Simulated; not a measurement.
# Ge²⁺ in [Ar] 3d10 4s2: an all-electron calculation

Wanted: eigenvalues, radial structure and energy terms of the germanium ion Ge2+.

The numbers are computed with a radial shooting solver on a logarithmic mesh, Libxc functionals (scalar-relativistic Kohn-Sham, PBE, spin-polarised, spherical densities, point nucleus), except any that are marked as measured or tabulated.

## (1) What is computed

```
element       : germanium (Z = 32)
charge        : +2
electrons     : 30
configuration : [Ar] 3d10 4s2
```

Outer shells as boxes (Hund's rule):

Ge²⁺
```
[Ar] core
3d [↑↓][↑↓][↑↓][↑↓][↑↓]
4s [↑↓]
```

## (2) The calculation

Settings of this run:

```text
Z 32
configuration [Ar] 3d10 4s2 4p0 5s0
relativity scalar-relativistic
functional pbe,pbe
spin polarised
nucleus point
c 137.035999084
```

The run is started by

```
$ python run_ks.py task.json out
```

This one command runs every case of the session in turn.

**Question.** What will this run give?

As calculated:

```
                        quantity                   value
                    total energy     -2097.99223 hartree
exchange-correlation share of it                  3.77 %
                            −T/E                  1.0181
          highest occupied level          4s, -29.250 eV
    most extended occupied level  4s up, <r> = 1.94 bohr
 radius at density 0.001 e/bohr³               3.41 bohr
    maxima of the radial density                       3
         ionisation energy, NIST        34.058 (exp.) eV
```

The radial density shows 3 maxima for 4 occupied principal shells; where shells overlap, one shows as a shoulder or not at all. −T/E is 1.018: with relativity the kinetic term as defined here no longer equals −E. Minus the highest eigenvalue, 29.250 eV, is 86 % of the tabulated ionisation energy (34.058 eV); the potential of a semilocal functional falls off too fast, so its top eigenvalue is too shallow. 

**Sources of the measured values.**

From NIST: ionisation energy of Ge²⁺ 34.0576 eV.

The run behind this took 0.17 s on one thread (processor not recorded).
